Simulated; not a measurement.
# TiH2 (singlet): correlated methods under varied settings at distance Ti1–H2 = 4.041 Å

What do other methods and options give for TiH2 (singlet) at this geometry, and how long do they take?

The runs use an electronic-structure code, Gaussian basis; the settings change from run to run.

32 further runs of the same task are left out: 9 for a known fault of the program, 19 that didn't finish, 4 set aside as unsound or not needed.

## Step 1: The geometry

The geometry derives from a PBE0/def2-TZVP stationary point (not a proven minimum). One bond is set to the value named and the two fragments are kept rigid.

3 atoms, charge 0, spin multiplicity 1.

Atoms are counted from 1 here; the program's logs count them from 0.

Bond lengths: Ti1–H3 1.847 Å.

## Step 2: CISDT/def2-SVP

Input file in.yaml:

```yaml
crystal:
  periodic: [false, false, false]
  atoms:
    - {symbol: Ti, position_ang: [0.000000, 0.000000, 0.731200]}
    - {symbol: H, position_ang: [0.000000, 0.000000, -3.309800]}
    - {symbol: H, position_ang: [0.000000, 0.000000, 2.578600]}
basis:
  gaussian: {orbitals: def2-SVP}
hamiltonian: {pseudopotentials: {relativity: scalar}}
correlation: {active_space: {ras: {orbitals: [3, 0, 29], electrons: 6, max_holes: 3, max_particles: 3}, fixed_orbitals: true}}
accuracy: high
scf: {lower_state_search: light}
```

Command:

```console
> dft run in.yaml --threads 1 --pin off --events-out ev --progress --plain --max-ram 2393MiB
```

Log:

```text
Functional definition: HF
  name "HF"
  cite "Fock, Z. Phys. 61, 126 (1930) doi:10.1007/BF01340294"
  parent pbe
  exchange = exact_x
  correlation = 0
817 factors; integrals over basis functions are off by at most 3.8e-9 eV
mean field evaluation 1: about -23193.7255 eV, gradient 3.2e1 eV
mean field evaluation 2: about -23193.7334 eV, gradient 3.2e1 eV
mean field evaluation 4: about -23190.6705 eV, gradient 4.0e1 eV
mean field evaluation 8: about -23202.1964 eV, gradient 2.2e1 eV
mean field evaluation 16: about -23208.2874 eV, gradient 1.0e1 eV
mean field evaluation 32: about -23207.7092 eV, gradient 2.6e0 eV
mean field evaluation 64: about -23208.5952 eV, gradient 3.1e-8 eV
mean field evaluation 96: about -23207.9518 eV, gradient 1.3e0 eV
mean field evaluation 128: about -23207.7092 eV, gradient 2.6e0 eV
mean field evaluation 160: about -23208.5725 eV, gradient 5.5e-1 eV
mean field evaluation 192: about -23208.0185 eV, gradient 6.5e0 eV
mean field evaluation 224: about -23207.6622 eV, gradient 9.6e-2 eV
mean field -23208.59517622 eV, -852.9001413754 hartree, gradient 1.7e-8 eV, S^2 0.000000; 17 other end points of the search recorded, 0 dependent functions left out
reference -23208.59517622 eV, -852.9001413754 hartree; 12, 12 occupied and 29, 29 virtual orbitals, 817 factors
state -23212.44314346 eV, -853.0415515631 hartree
Total energy: -23212.44314346 eV, -853.0415515631 hartree
Relativity: scalar
```

Run time: 6 s. Hardware: 1 thread of Arm Neoverse N1, shared host.

From the report: 59,838 determinants.

## Step 3: MP2 on RHF/def2-SVP

Input file in.yaml:

```yaml
crystal:
  periodic: [false, false, false]
  atoms:
    - {symbol: Ti, position_ang: [0.000000, 0.000000, 0.731200]}
    - {symbol: H, position_ang: [0.000000, 0.000000, -3.309800]}
    - {symbol: H, position_ang: [0.000000, 0.000000, 2.578600]}
basis:
  gaussian: {orbitals: def2-SVP}
magnetization: {spin_polarized: false}
correlation: {method: mp2, electrons: outside_noble_gas}
```

The command is unchanged.

Log (excerpt; [...] marks lines left out):

```text
Functional definition: HF
  name "HF"
  cite "Fock, Z. Phys. 61, 126 (1930) doi:10.1007/BF01340294"
  parent pbe
[...]
457 factors; integrals over basis functions are off by at most 1.6e-3 eV
[...]
mean field -23108.11958541 eV, -849.2077315178 hartree, gradient 2.8e-6 eV, S^2 0.000000; 18 other end points of the search recorded, 0 dependent functions left out; unrestricted orbitals would lower it
[...]
unrestricted determinant -23110.97698728 eV, -849.3127390996 hartree, S^2 1.9617
9 core orbitals not correlated: weight in the atoms' cores, before any rotation towards them, 1.000 or more for the frozen orbitals, at most 0.000 for the correlated occupied ones
reference -23108.11958541 eV, -849.2077315178 hartree; 3, 3 occupied and 29, 29 virtual orbitals, 457 factors
second order -1.95917902 eV of doubles, -0.00000000 eV of singles
WARN: the method's energy lies above the unrestricted determinant's, so it is not that of the lowest state
Total energy: -23110.07876443 eV, -849.2797300186 hartree
```

It took 2.6 s on 1 thread of Arm Neoverse N1, shared host.

The report marks this result as in doubt.

## Step 4: HF/cc-pVDZ

in.yaml: that of step 3 with these lines changed.

```diff
@@ -7,4 +7,6 @@
 basis:
-  gaussian: {orbitals: def2-SVP}
-magnetization: {spin_polarized: false}
-correlation: {method: mp2, electrons: outside_noble_gas}
+  gaussian: {orbitals: cc-pVDZ}
+magnetization: {spin_polarized: true, initial_magnetization: 0}
+hamiltonian: {xc: hf}
+scf: {lower_state_search: full}
+output: {forces: true, orbitals: {seedname: orbitals}}
```

Same command.

Log (excerpt; [...] marks lines left out):

```text
Functional definition: HF
  name "HF"
  cite "Fock, Z. Phys. 61, 126 (1930) doi:10.1007/BF01340294"
  parent pbe
[...]
556 factors; integrals over basis functions are off by at most 7.1e-4 eV
[...]
mean field -23114.92373753 eV, -849.4577794960 hartree, gradient 1.6e-6 eV, S^2 2.010460; 36 other end points of the search recorded, 0 dependent functions left out
[...]
reference -23114.92373753 eV, -849.4577794960 hartree; 12, 12 occupied and 41, 41 virtual orbitals, 556 factors
Total energy: -23114.92373753 eV, -849.4577794960 hartree
Atom 0 at     0.000000     0.000000     0.731200 Å, force    -0.000000    -0.000000    -0.012554 eV/Å
Atom 1 at     0.000000     0.000000    -3.309800 Å, force    -0.000000     0.000000    -0.162696 eV/Å
Atom 2 at     0.000000     0.000000     2.578600 Å, force     0.000000     0.000000     0.175251 eV/Å
Dipole moment:     0.000000     0.000000    -0.421480 e Å
```

Wall time 24 s (1 thread of Arm Neoverse N1, shared host).

From the report: ⟨S²⟩ of the determinant 2.010 (pure singlet: 0.00). The determinant is far from a pure spin state, so its energy mixes those of several spin states (harmless only where they are near-degenerate, as at dissociation).

## Step 5: NEVPT4(SD)(2,7)/def2-SVP

Input file in.yaml:

```yaml
crystal:
  periodic: [false, false, false]
  atoms:
    - {symbol: Ti, position_ang: [0.000000, 0.000000, 0.731200]}
    - {symbol: H, position_ang: [0.000000, 0.000000, -3.309800]}
    - {symbol: H, position_ang: [0.000000, 0.000000, 2.578600]}
basis:
  gaussian: {orbitals: def2-SVP}
correlation: {method: fic_nevpt4_sd, electrons: outside_noble_gas, active_space: {window: {electrons: 2, orbitals: 7}, states: [{multiplicity: 1, weights: [0.5, 1]}, {multiplicity: 3, weights: [1]}]}}
```

Same command.

Log (excerpt; [...] marks lines left out):

```text
Functional definition: HF
  name "HF"
  cite "Fock, Z. Phys. 61, 126 (1930) doi:10.1007/BF01340294"
  parent pbe
[...]
744 factors; integrals over basis functions are off by at most 2.7e-7 eV
[...]
mean field -23108.11958795 eV, -849.2077316110 hartree, gradient 1.3e-6 eV, S^2 0.000000; 17 other end points of the search recorded, 0 dependent functions left out; unrestricted orbitals would lower it
reference -23108.11958795 eV, -849.2077316110 hartree; 12, 12 occupied and 29, 29 virtual orbitals, 744 factors
state -23110.09175745 eV, -849.2802075034 hartree
state -23110.08025295 eV, -849.2797847209 hartree
state -23110.09175745 eV, -849.2802075034 hartree; corrected -23112.25338102 eV, -849.3596457046 hartree
state -23110.08025295 eV, -849.2797847209 hartree; corrected -23112.24870186 eV, -849.3594737486 hartree
state -23110.09859447 eV, -849.2804587595 hartree
state -23110.09859447 eV, -849.2804587595 hartree; corrected -23112.27082695 eV, -849.3602868305 hartree
state -23109.82047613 eV, -849.2702380988 hartree
state -23108.07031221 eV, -849.2059207612 hartree
state -23109.82047613 eV, -849.2702380988 hartree; corrected -23111.45303809 eV, -849.3302336441 hartree
state -23108.07031221 eV, -849.2059207612 hartree; corrected -23110.10936263 eV, -849.2808544817 hartree
state -23109.57161101 eV, -849.2610924744 hartree
state -23109.57161101 eV, -849.2610924744 hartree; corrected -23111.24091916 eV, -849.3224384173 hartree
state -23110.09175745 eV, -849.2802075034 hartree; corrected -23112.25338102 eV, -849.3596457046 hartree
state -23110.08025295 eV, -849.2797847209 hartree; corrected -23112.24870186 eV, -849.3594737486 hartree
state -23110.09859447 eV, -849.2804587595 hartree; corrected -23112.27082695 eV, -849.3602868305 hartree
the orbitals are reached from a further start. From the first start the search ends at -23109.02085634 eV, -849.2408526134 hartree
WARN: 4 active orbitals are nearly empty or full. The corrections depend on them more than the energy does, and are more stable in an active space without them
Total energy: -23112.25848773 eV, -849.3598333726 hartree
```

Run time: 43 s. Hardware: 1 thread of Arm Neoverse N1, shared host.

From the report: 37 determinants; active occupations (of the averaged states) 1.00, 0.60, 0.40, 0.00, 0.00, 0.00, 0.00. The report marks this result as in doubt.

## Step 6: CISD/def2-SVP

Input file in.yaml:

```yaml
crystal:
  periodic: [false, false, false]
  atoms:
    - {symbol: Ti, position_ang: [0.000000, 0.000000, 0.731200]}
    - {symbol: H, position_ang: [0.000000, 0.000000, -3.309800]}
    - {symbol: H, position_ang: [0.000000, 0.000000, 2.578600]}
basis:
  gaussian: {orbitals: def2-SVP}
correlation: {active_space: {ras: {orbitals: [3, 0, 29], electrons: 6, max_holes: 2, max_particles: 2}, fixed_orbitals: true}}
scf: {lower_state_search: off}
output: {forces: true}
```

Launched as before.

Log (excerpt; [...] marks lines left out):

```text
Functional definition: HF
  name "HF"
  cite "Fock, Z. Phys. 61, 126 (1930) doi:10.1007/BF01340294"
  parent pbe
[...]
457 factors; integrals over basis functions are off by at most 1.6e-3 eV
[...]
mean field -23108.11958541 eV, -849.2077315178 hartree, gradient 2.8e-6 eV, S^2 0.000000; 0 other end points of the search recorded, 0 dependent functions left out
reference -23108.11958541 eV, -849.2077315178 hartree; 12, 12 occupied and 29, 29 virtual orbitals, 457 factors
state -23111.10592629 eV, -849.3174775210 hartree
[...]
Total energy: -23111.10592629 eV, -849.3174775210 hartree
Atom 0 at     0.000000     0.000000     0.731200 Å, force    -0.000000    -0.000000    -0.580346 eV/Å
Atom 1 at     0.000000     0.000000    -3.309800 Å, force     0.000000     0.000000     0.840104 eV/Å
Atom 2 at     0.000000     0.000000     2.578600 Å, force     0.000000     0.000000    -0.259758 eV/Å
Dipole moment:     0.000000     0.000000     0.170163 e Å
Checks for a lower state left out: starts, cluster_reference, orbital_swaps, neighbouring_geometries, increment
```

Wall time 2.2 s (1 thread of Arm Neoverse N1, shared host).

From the report: 2,998 determinants.

## Step 7: BCCD on RHF/6-31G

Input file in.yaml:

```yaml
crystal:
  periodic: [false, false, false]
  atoms:
    - {symbol: Ti, position_ang: [0.000000, 0.000000, 0.731200]}
    - {symbol: H, position_ang: [0.000000, 0.000000, -3.309800]}
    - {symbol: H, position_ang: [0.000000, 0.000000, 2.578600]}
basis:
  gaussian: {orbitals: 6-31G}
magnetization: {spin_polarized: false}
correlation: {method: bccd, electrons: outside_noble_gas}
scf: {lower_state_search: full}
```

Launched as before.

Log (excerpt; [...] marks lines left out):

```text
Functional definition: HF
  name "HF"
  cite "Fock, Z. Phys. 61, 126 (1930) doi:10.1007/BF01340294"
  parent pbe
[...]
469 factors; integrals over basis functions are off by at most 4.6e-4 eV
[...]
mean field -23109.22871075 eV, -849.2484911223 hartree, gradient 2.5e-6 eV, S^2 0.000000; 20 other end points of the search recorded, 0 dependent functions left out; unrestricted orbitals would lower it
[...]
determinant -23109.22871075 eV, -849.2484911223 hartree, with singles and doubles -23112.22712765 eV, -849.3586809109 hartree
determinant -23108.56247451 eV, -849.2240073919 hartree, with singles and doubles -23111.68633993 eV, -849.3388073289 hartree
determinant -23108.48923095 eV, -849.2213157409 hartree, with singles and doubles -23111.84217057 eV, -849.3445339993 hartree
determinant -23109.22871075 eV, -849.2484911223 hartree, with singles and doubles -23112.53938627 eV, -849.3701562037 hartree
determinant -23108.56247451 eV, -849.2240073919 hartree, with singles and doubles -23112.45848771 eV, -849.3671832365 hartree
determinant -23108.48923095 eV, -849.2213157409 hartree, with singles and doubles -23112.40024757 eV, -849.3650429508 hartree
unrestricted determinant -23112.54060639 eV, -849.3702010422 hartree, S^2 2.0087
9 core orbitals not correlated: weight in the atoms' cores, before any rotation towards them, 1.000 or more for the frozen orbitals, at most 0.000 for the correlated occupied ones
reference -23109.22871075 eV, -849.2484911223 hartree; 3, 3 occupied and 21, 21 virtual orbitals, 469 factors
second order -1.50064137 eV of doubles, -0.00000000 eV of singles
cycle   1  -3.40660769 eV  change   -9.6e-2 eV  update   1.7e-1
[...]
cycle  25  -3.30214719 eV  change   -3.7e-6 eV  update   3.7e-6
WARN: these amplitudes may be one of several solutions (largest doubles amplitude 0.64, level shift 0.16 eV)
WARN: in the space of 8 natural orbitals, full CI finds another state of this spin 0.459 eV below this run's state, or below the method's energy where it doesn't find this run's state
WARN: the method's energy lies above the unrestricted determinant's, so it is not that of the lowest state
Total energy: -23112.53085794 eV, -849.3698427933 hartree
```

It took 15 s on 1 thread of Arm Neoverse N1, shared host.

From the report: correlation -3.3021 eV; largest double amplitude 0.64. The report flags that the cluster equations may have other roots.

## Step 8: BCCD on UHF/cc-pVDZ

in.yaml: that of step 7 with these lines changed.

```diff
@@ -7,5 +7,6 @@
 basis:
-  gaussian: {orbitals: 6-31G}
-magnetization: {spin_polarized: false}
+  gaussian: {orbitals: cc-pVDZ}
+magnetization: {spin_polarized: true, initial_magnetization: 0}
 correlation: {method: bccd, electrons: outside_noble_gas}
-scf: {lower_state_search: full}
+accuracy: high
+scf: {lower_state_search: light}
```

The command is unchanged.

Log (excerpt; [...] marks lines left out):

```text
Functional definition: HF
  name "HF"
  cite "Fock, Z. Phys. 61, 126 (1930) doi:10.1007/BF01340294"
  parent pbe
[...]
1037 factors; integrals over basis functions are off by at most 4.2e-9 eV
[...]
mean field -23114.92374196 eV, -849.4577796590 hartree, gradient 1.5e-8 eV, S^2 2.010460; 59 other end points of the search recorded, 0 dependent functions left out
determinant -23114.92374196 eV, -849.4577796590 hartree, with singles and doubles -23116.51477746 eV, -849.5162491352 hartree
determinant -23114.88330749 eV, -849.4562937197 hartree, with singles and doubles -23116.48394154 eV, -849.5151159359 hartree
determinant -23114.77428155 eV, -849.4522870903 hartree, with singles and doubles -23116.41273799 eV, -849.5124992538 hartree
determinant -23114.68872015 eV, -849.4491427669 hartree, with singles and doubles -23116.40103741 eV, -849.5120692653 hartree
[...]
determinant -23112.83049529 eV, -849.3808542628 hartree, with singles and doubles -23115.10125269 eV, -849.4643030578 hartree
determinant -23112.82241160 eV, -849.3805571925 hartree, with singles and doubles -23114.87110433 eV, -849.4558452619 hartree
determinant -23112.72764488 eV, -849.3770745799 hartree, with singles and doubles -23115.06529253 eV, -849.4629815465 hartree
9 core orbitals not correlated: weight in the atoms' cores, before any rotation towards them, 0.999 or more for the frozen orbitals, at most 0.000 for the correlated occupied ones
reference -23114.92374196 eV, -849.4577796590 hartree; 3, 3 occupied and 41, 41 virtual orbitals, 1037 factors
second order -1.10246076 eV of doubles, -0.00000000 eV of singles
cycle   1  -1.67340467 eV  change   -5.1e-3 eV  update   1.3e-2
[...]
cycle 140  -1.66236253 eV  change   2.4e-10 eV  update  4.1e-10
WARN: the results are in doubt because among natural orbitals the method converges to other amplitudes
Total energy: -23116.58610449 eV, -849.5188703553 hartree
In doubt: among natural orbitals the method converges to other amplitudes
```

Wall time 3.5 min (1 thread of Arm Neoverse N1, shared host).

From the report: ⟨S²⟩ of the determinant 2.010 (pure singlet: 0.00); correlation -1.6624 eV; largest double amplitude 0.19. The determinant is far from a pure spin state, so its energy mixes those of several spin states (harmless only where they are near-degenerate, as at dissociation). The program marks this result as in doubt; its last lines say why.

## Step 9: The runs in one table

Where basis and cores are those of an earlier FCI/def2-SVP run (-23112.8219 eV), and the state is the same kind, the miss against it is given. † marks a result that the program doubts.

```csv
level,correlated,functions,energy (eV),from FCI (meV),time
CISDT/def2-SVP (relativity set),outside noble gas,41,-23212.4431,,6 s
MP2 on RHF/def2-SVP †,outside noble gas,41,-23110.0788,2743.1,2.6 s
HF/cc-pVDZ,,53,-23114.9237,,24 s
"NEVPT4(SD)(2,7)/def2-SVP (mean of several states) †",outside noble gas,41,-23112.2585,,43 s
CISD/def2-SVP,outside noble gas,41,-23111.1059,1716.0,2.2 s
BCCD on RHF/6-31G †,outside noble gas,33,-23112.5309,,15 s
BCCD on UHF/cc-pVDZ †,outside noble gas,53,-23116.5861,,3.5 min
```

## Step 10: Results

```
quantity                           value
    runs                               7
quickest            CISD/def2-SVP, 2.2 s
 slowest  BCCD on UHF/cc-pVDZ †, 3.5 min
```

**Reading.** Total energies in different bases, with other cores or another treatment of relativity can't be set against each other. BCCD on UHF/cc-pVDZ † took 96 times as long as CISD/def2-SVP; the jobs differ in more than the method. Among the correlated runs with a miss given, it spans +1716 to +2743 meV.
